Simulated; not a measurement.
# ZnO: response to strain

ZnO is deformed so: equal xx and yy strain of -3 %. What stress and forces result, by LAPW, PAW and all-electron datasets made for the crystal?

Program: an electronic-structure code. Level of theory: DFT PBE, scalar-relativistic. These are calculated values, not measurements.

## (1) The starting structure

The structure is hexagonal, space group P6_3mc (No. 186). The conventional cell has a = 3.249 Å, b = 3.249 Å, c = 5.204 Å, α = 90.00°, β = 90.00°, γ = 120.00°. Zn (site symmetry 3m) is surrounded by 4 O at 1.97 to 1.99 Å. Around O (site symmetry 3m) lie 4 Zn at 1.97 to 1.99 Å.

As a file:

```cif
data_structure
_symmetry_space_group_name_H-M 'P 1'
_symmetry_Int_Tables_number 1
_cell_length_a 3.2494
_cell_length_b 3.2494
_cell_length_c 5.2038
_cell_angle_alpha 90.000
_cell_angle_beta 90.000
_cell_angle_gamma 120.000
_cell_volume 47.58
loop_
_atom_site_label
_atom_site_type_symbol
_atom_site_fract_x
_atom_site_fract_y
_atom_site_fract_z
_atom_site_occupancy
Zn1 Zn 0.33333 0.66667 0.00000 1
Zn2 Zn 0.66667 0.33333 0.50000 1
O1 O 0.33333 0.66667 0.38210 1
O2 O 0.66667 0.33333 0.88210 1
```

Atoms are numbered in the order of the input: Zn1, Zn2, O3, O4.

## (2) After the deformation

Space group P6_3mc before, P6_3mc after.

## (3) LAPW, all electrons

Contents of input.yaml:

```yaml
crystal:
  lattice:
    - [3.1519167622, 0.0, 0.0]
    - [-1.575958381, 2.7296399866, 0.0]
    - [0.0, 0.0, 5.2038]
  atoms:
    - { symbol: Zn, position: [0.3333333333, 0.6666666667, 0.0] }
    - { symbol: Zn, position: [0.6666666667, 0.3333333333, 0.5] }
    - { symbol: O, position: [0.3333333333, 0.6666666667, 0.3821] }
    - { symbol: O, position: [0.6666666667, 0.3333333333, 0.8821] }
kpoints:
  mp_grid: { grid: [11, 11, 6] }
  band_path:
    path:
      - [0.0, 0.0, 0.0]
      - [0.5, 0.0, 0.0]
      - [0.3333333333, 0.3333333333, 0.0]
      - [0.0, 0.0, 0.0]
      - [0.0, 0.0, 0.5]
      - [0.5, 0.0, 0.5]
      - [0.3333333333, 0.3333333333, 0.5]
      - [0.0, 0.0, 0.5]
      - [0.5, 0.0, 0.5]
    npoints: 5
scf:
  occupations: { method: fermi_dirac, width: 0.02 }
hamiltonian:
  xc: pbe
  pseudopotentials: { kind: all_electron, lapw: { basis_error: 0.0005 } }
output:
  forces: true
  stress: true
  eigenvalues: true
```

The run is started by

```bash
dft run input.yaml --threads 1 --pin off --max-ram 4096MiB --backend cpu --events-out ev --progress --plain --runs-dir out
```

Output, cut to the lines that bear on the results:

```text
LAPW: plane waves up to 11.345 Å⁻¹, error target 5.0e-4 eV per atom; small_component_spin mean_spin; O in spheres of 0.862 Å, 8 of its electrons in bands, Dirac shells []; Zn in spheres of 1.059 Å, 20 of its electrons in bands, Dirac shells []
[...]
Pseudopotentials: kind: all_electron
Pseudopotential: Zn, LAPW, valence charge 20, Koelling and Harmon's equation, gaussian nucleus
Pseudopotential: O, LAPW, valence charge 8, Koelling and Harmon's equation, gaussian nucleus
Functional definition: PBE
[...]
Crystal: 4 atoms, lattice volume = 44.771 Å³
Basis set: ecut = 490.3679358743546 eV, 1099 PW (Γ), exchange–correlation at level 2
Bands: 34, of which v1, the nominal top of the filled ones, is band 28 counted from 1 (27 counted from 0)
Symmetry: 12 space group operations
Space group: P63mc (ITA 186), of the structure as read, at distance tolerance 3.6e-5 Å
k-points: 64 of 726 (time reversal used)
[...]
SCF iter   1: F=—  HF=-101846.583918 eV  |F-HF|=—  |Δ(HF+E_count)|=         —  Δρ=1.18e-1  dr2=7.30e0  ethr=1.30e-2  ⟨swp⟩=2.0  Hψ=13933  notcnv=0
[...]
the basis was enlarged: its passes take 721.8 KiB over the memory plan, 1 of 1 planned eigensolver slots
[...]
SCF iter   9: F=-101843.350997 eV  HF=-101843.350997 eV  |F-HF|=8.38e-9  |Δ(HF+E_count)|=   3.27e-8  Δρ=9.09e-6  dr2=3.73e-8  ethr=1.97e-9  ⟨swp⟩=3.0  Hψ=6599  notcnv=0
[...]
NSCF: frozen V_eff on 41 k-points
SCF converged after 9 iterations
Free energy (F): -101843.350997 eV
[...]
E sigma→0 (E₀):  -101843.350997 eV
Fermi energy:    10.613695 eV
[...]
--- Forces (eV/Å), atoms counted from 1 ---
  atom   1  Zn    -0.00000000    -0.00000000     0.37625751
  atom   2  Zn     0.00000000     0.00000000     0.37625751
  atom   3  O     -0.00000000    -0.00000000    -0.37624265
  atom   4  O      0.00000000     0.00000000    -0.37624265
[...]
--- Stress (GPa, compression-positive) ---
       18.351597       0.000000      -0.000000
        0.000000      18.351597      -0.000000
       -0.000000       0.000000      10.118101
  P = ⅓ Tr σ = 15.6071 GPa (156.071 kbar)
--- Band table (eV; the first three rows and the last of 64) ---
[...]
```

Run time: 71 s. Hardware: 1 thread of Intel Xeon Platinum 8488C (Sapphire Rapids), shared host; peak memory 0.62 GiB.

Result: pressure 15.61 GPa; gap 0.86 eV, direct at Γ; largest force 0.376 eV/Å.

## (4) PAW on the default files

Contents of input.yaml:

```yaml
crystal:
  lattice:
    - [3.1519167622, 0.0, 0.0]
    - [-1.575958381, 2.7296399866, 0.0]
    - [0.0, 0.0, 5.2038]
  atoms:
    - { symbol: Zn, position: [0.3333333333, 0.6666666667, 0.0] }
    - { symbol: Zn, position: [0.6666666667, 0.3333333333, 0.5] }
    - { symbol: O, position: [0.3333333333, 0.6666666667, 0.3821] }
    - { symbol: O, position: [0.6666666667, 0.3333333333, 0.8821] }
kpoints:
  mp_grid: { grid: [11, 11, 6] }
scf:
  occupations: { method: fermi_dirac, width: 0.02 }
hamiltonian:
  xc: pbe
  pseudopotentials: { kind: paw }
output:
  forces: true
  stress: true
  eigenvalues: true
  efg: { contact_densities: true }
  write_density: true
  write_potential: true
  elf: true
  volumetric_format: npy
```

The run is started by

```bash
dft run input.yaml --threads 1 --pin off --max-ram 4096MiB --backend cpu --events-out ev --progress --plain --runs-dir out
```

Output:

```text
Engine: dft
Pseudopotentials: kind: paw
Pseudopotential: Zn, paw, valence charge 12, recommended cutoff 420 eV (normal)
Pseudopotential: O, paw, valence charge 6, recommended cutoff 420 eV (normal)
Functional definition: PBE
  parameter kappa = 0.804
  parameter beta = 0.06672455060314922
  exchange = pbe_x(kappa = kappa, mu = beta*pi^2/3)
  correlation = pbe_c(beta = beta)
Crystal: 4 atoms, lattice volume = 44.771 Å³
Basis set: ecut = 420 eV, 881 PW (Γ), exchange–correlation on 48×48×72 points (8 copies of the dense FFT grid, shifted against one another)
Bands: 22, of which v1, the nominal top of the filled ones, is band 18 counted from 1 (17 counted from 0)
Symmetry: 12 space group operations
Space group: P63mc (ITA 186), of the structure as read, at distance tolerance 3.6e-5 Å
k-points: 64 of 726 (time reversal used)
Non-local potential: Zn, projectors of the file, l = 0: 2, l = 1: 2, l = 2: 3, l = 3: 1
Non-local potential: O, projectors of the file, l = 0: 2, l = 1: 2, l = 2: 1
PAW form: soft (Blöchl's): semilocal exchange-correlation on the pseudo side does not see the compensation charge
PAW one-centre angular grid: Zn, 590 points (default); XC on 64 Gauss nodes
PAW one-centre angular grid: O, 110 points (default); XC on 64 Gauss nodes
Initial density: superposition of atomic densities (neutral atoms: chi_scale 0, normalization atom), corrected by the library's trained network
Initial wavefunctions: pseudopotential atomic-orbital guess
Functional: x = pbe(κ = 0.804, μ = 0.2195149727645171), c = pbe(β = 0.06672455060314922)
SCF iter   1: F=—  HF=-7773.468461 eV  |F-HF|=—  |Δ(HF+E_count)|=         —  Δρ=9.20e-4  dr2=1.48e-4  ethr=1.77e-3  ⟨swp⟩=6.1  Hψ=6602  notcnv=0
preconditioner: auto → Resta (q_TF=auto, 2.631 Å⁻¹)  ε∞=7.4  [insulator: Δε(μ)=0.844 eV  Ē_g=13.155 eV  σ=0.020 eV  W_gap=1.00  n_scr=22 (ndim 8)  ℏωp=33.3 eV  f_vac=0.027  D(μ)=0.00/eV (n_scr^D=0)  ε∞_Penn≈7.4]
SCF iter   2: F=—  HF=-7773.469314 eV  |F-HF|=—  |Δ(HF+E_count)|=   8.52e-4  Δρ=4.15e-4  dr2=2.34e-5  ethr=4.10e-7  ⟨swp⟩=2.5  Hψ=3375  notcnv=0
SCF iter   3: F=—  HF=-7773.469443 eV  |F-HF|=—  |Δ(HF+E_count)|=   1.29e-4  Δρ=2.50e-4  dr2=1.30e-5  ethr=6.49e-8  ⟨swp⟩=2.0  Hψ=2434  notcnv=0
SCF iter   4: F=—  HF=-7773.469491 eV  |F-HF|=—  |Δ(HF+E_count)|=   4.77e-5  Δρ=8.68e-5  dr2=2.46e-6  ethr=3.61e-8  ⟨swp⟩=2.0  Hψ=2542  notcnv=0
SCF iter   5: F=—  HF=-7773.469491 eV  |F-HF|=—  |Δ(HF+E_count)|=   1.67e-7  Δρ=2.74e-5  dr2=3.05e-7  ethr=6.82e-9  ⟨swp⟩=2.5  Hψ=2450  notcnv=0
SCF iter   6: F=-7773.469491 eV  HF=-7773.469491 eV  |F-HF|=2.97e-8  |Δ(HF+E_count)|=   5.13e-7  Δρ=1.38e-5  dr2=4.84e-8  ethr=2.78e-10  ⟨swp⟩=9.0  Hψ=10548  notcnv=0
SCF 1 converged in 6 iterations: F = -7773.469491 eV  dr2 = 4.84e-8
SCF converged after 6 iterations
Free energy (F): -7773.469491 eV
Harris-Foulkes:  -7773.469491 eV  (|F-HF|=2.97e-8)
Internal energy: -7773.469491 eV  (E = F + TS)
E sigma→0 (E₀):  -7773.469491 eV
Fermi energy:    8.651453 eV
--- Per-component energies (eV) ---
  E_band       = 92.031990
  E_kinetic    = 615.600488
  E_local      = -3910.409947  (includes V_loc(G=0)·N_el)
  E_nonlocal   = 1335.728408
  E_hartree    = 1610.624072
  E_xc         = -421.441530
  E_vxc        = -291.885220  (∫ρ·V_xc dr)
  E_paw        = -3980.120214  (= ΣΔE_a)
  E_vpaw       = -878.260358  (= ΣTr[D̂ρ^β])
  E_aug_tail   = 0.004299  (compensation charges beyond the density's cutoff)
  E_ewald      = -3023.455068
  E_smearing   = -0.000000  (= −TS)
  E_closure    = 0.000000  (closes the sum)
  Σ components = -7773.469491   (vs F -7773.469491, Δ=0.00e0)
--- Forces (eV/Å), atoms counted from 1 ---
  atom   1  Zn     0.00000000     0.00000000     0.37543175
  atom   2  Zn    -0.00000000    -0.00000000     0.37543175
  atom   3  O      0.00000000    -0.00000000    -0.37545313
  atom   4  O      0.00000000     0.00000000    -0.37545313
  max |Σ_I F_I| component: 4.28e-5 eV/Å
--- Stress (GPa, compression-positive) ---
       18.454808      -0.000000      -0.000000
       -0.000000      18.454808      -0.000000
       -0.000000       0.000000      10.230783
  P = ⅓ Tr σ = 15.7135 GPa (157.135 kbar)
--- PAW observables at the nuclei: V_zz in 10²¹ V/m², potentials from the cell's mean, atoms counted from 1 ---
  atom   1  Zn V_zz =    +2.226809   η = 0.0000   by run symmetry: allowed
            electrostatic potential = -3946.031865 V   contact ρ = 166592.763296 e/Å³
  atom   2  Zn V_zz =    +2.226809   η = 0.0000   by run symmetry: allowed
            electrostatic potential = -3946.031865 V   contact ρ = 166592.763296 e/Å³
  atom   3  O  V_zz =    +0.081311   η = 0.0000   by run symmetry: allowed
            electrostatic potential = -624.771465 V   contact ρ = 2156.380534 e/Å³
  atom   4  O  V_zz =    +0.081311   η = 0.0000   by run symmetry: allowed
            electrostatic potential = -624.771465 V   contact ρ = 2156.380534 e/Å³
--- Band table (eV; the first three rows and the last of 64) ---
  k-point 0: bands = ["-10.4188", "-9.6428", "2.0259", "2.1207", "2.1207", "2.2343", "2.3073", "2.3073", "3.5364", "3.5364", "3.7563", "3.7563", "4.0976", "7.4435", "7.4435", "8.0146", "8.2227", "8.2227", "9.0618", "13.7256", "16.3571", "21.6545"]
  k-point 1: bands = ["-10.3700", "-9.6982", "1.9620", "2.1281", "2.1281", "2.1772", "2.2891", "2.2891", "3.5559", "3.5559", "3.7470", "3.7470", "4.3700", "7.4752", "7.4962", "7.4962", "8.1714", "8.1714", "9.6879", "13.4398", "16.6069", "21.1989"]
  k-point 2: bands = ["-10.2344", "-9.8468", "1.8884", "2.0430", "2.1519", "2.1519", "2.2442", "2.2442", "3.6058", "3.6058", "3.7168", "3.7168", "5.0235", "6.6625", "7.6401", "7.6401", "8.0304", "8.0304", "10.7089", "12.7213", "17.2752", "19.6766"]
  k-point 63: bands = ["-9.4358", "-9.4358", "2.0637", "2.0637", "2.3746", "2.3746", "2.9649", "2.9649", "3.5559", "3.5559", "4.0974", "4.0974", "4.3174", "4.3174", "5.3708", "5.3708", "6.7528", "6.7528", "15.7453", "15.7453", "16.8326", "16.8326"]
```

Wall time 5.9 s (1 thread of Intel Xeon Platinum 8488C (Sapphire Rapids), shared host); peak memory 0.45 GiB.

Result: pressure 15.71 GPa; gap on the k mesh 0.84 eV; largest force 0.375 eV/Å; Vzz Zn1 2.23 (η = 0.00), O3 0.08 (η = 0.00) (10²¹ V/m²).

Density in a lattice plane of the grid's cell (edges 3.15 and 5.20 Å, at 0.333 of the third edge), which holds Zn and O.

Values in e/Å³, 12 rows by 8 columns:
```
 0.36  0.28  0.29  0.52  2.37  6.30  5.27  1.34
 0.27  0.13  0.15  0.41  2.04  5.66  4.65  1.15
 0.13  0.07  0.08  0.20  0.62  1.38  1.15  0.42
 0.10  0.06  0.06  0.14  0.34  0.61  0.53  0.25
 0.18  0.11  0.12  0.27  1.29  6.65  4.29  0.72
 0.32  0.26  0.27  0.47  3.33 32.15 18.51  1.36
 0.37  0.44  0.43  0.41  1.29  6.68  4.30  0.75
 0.27  0.38  0.36  0.25  0.29  0.50  0.43  0.24
 0.13  0.19  0.18  0.12  0.10  0.11  0.10  0.10
 0.10  0.14  0.13  0.09  0.07  0.07  0.07  0.08
 0.18  0.27  0.25  0.18  0.19  0.25  0.23  0.17
 0.32  0.42  0.40  0.35  0.77  1.59  1.33  0.56
```
Columns run along the first of these edges and rows up along the second, over one cell in 8 and 12 even steps from the bottom left corner. Atoms in the plane (fractional): Zn at (0.67, 0.50), O at (0.67, 0.88).

ELF in the same plane.

Ten even steps from ' ' (0.00) to '@' (0.81):
```
::........--##@@@@%%%%@@@@**
--......::++%%@@##==++%%@@##
==......::++@@@@%%++**%%@@%%
--..  ..::==%%@@@@@@@@@@@@##
::      ..--++##@@@@@@%%##==
..        ..::----==----::::
..        ..................
................      ......
....::::......          ....
..--====::::..            ..
::==**++==::..          ....
--**##**++--....      ......
==**##**++--....::::::::..::
--++**++==--..............::
::--------::..    ....  ....
............                
............                
..............::------::....
....::::....--++######**==::
....::::..::++%%@@@@@@@@##--
```
Columns run along the first of these edges and rows up along the second, over one cell in 14 and 20 even steps from the bottom left corner. Atoms in the plane (fractional): Zn at (0.67, 0.50), O at (0.67, 0.88).

Both are smooth fields of the valence electrons: close to the nuclei they are not physical.

Outside the cores ELF peaks at 0.83 in the shell around O, 0.6 Å from O.

[end of part 1 of 2]
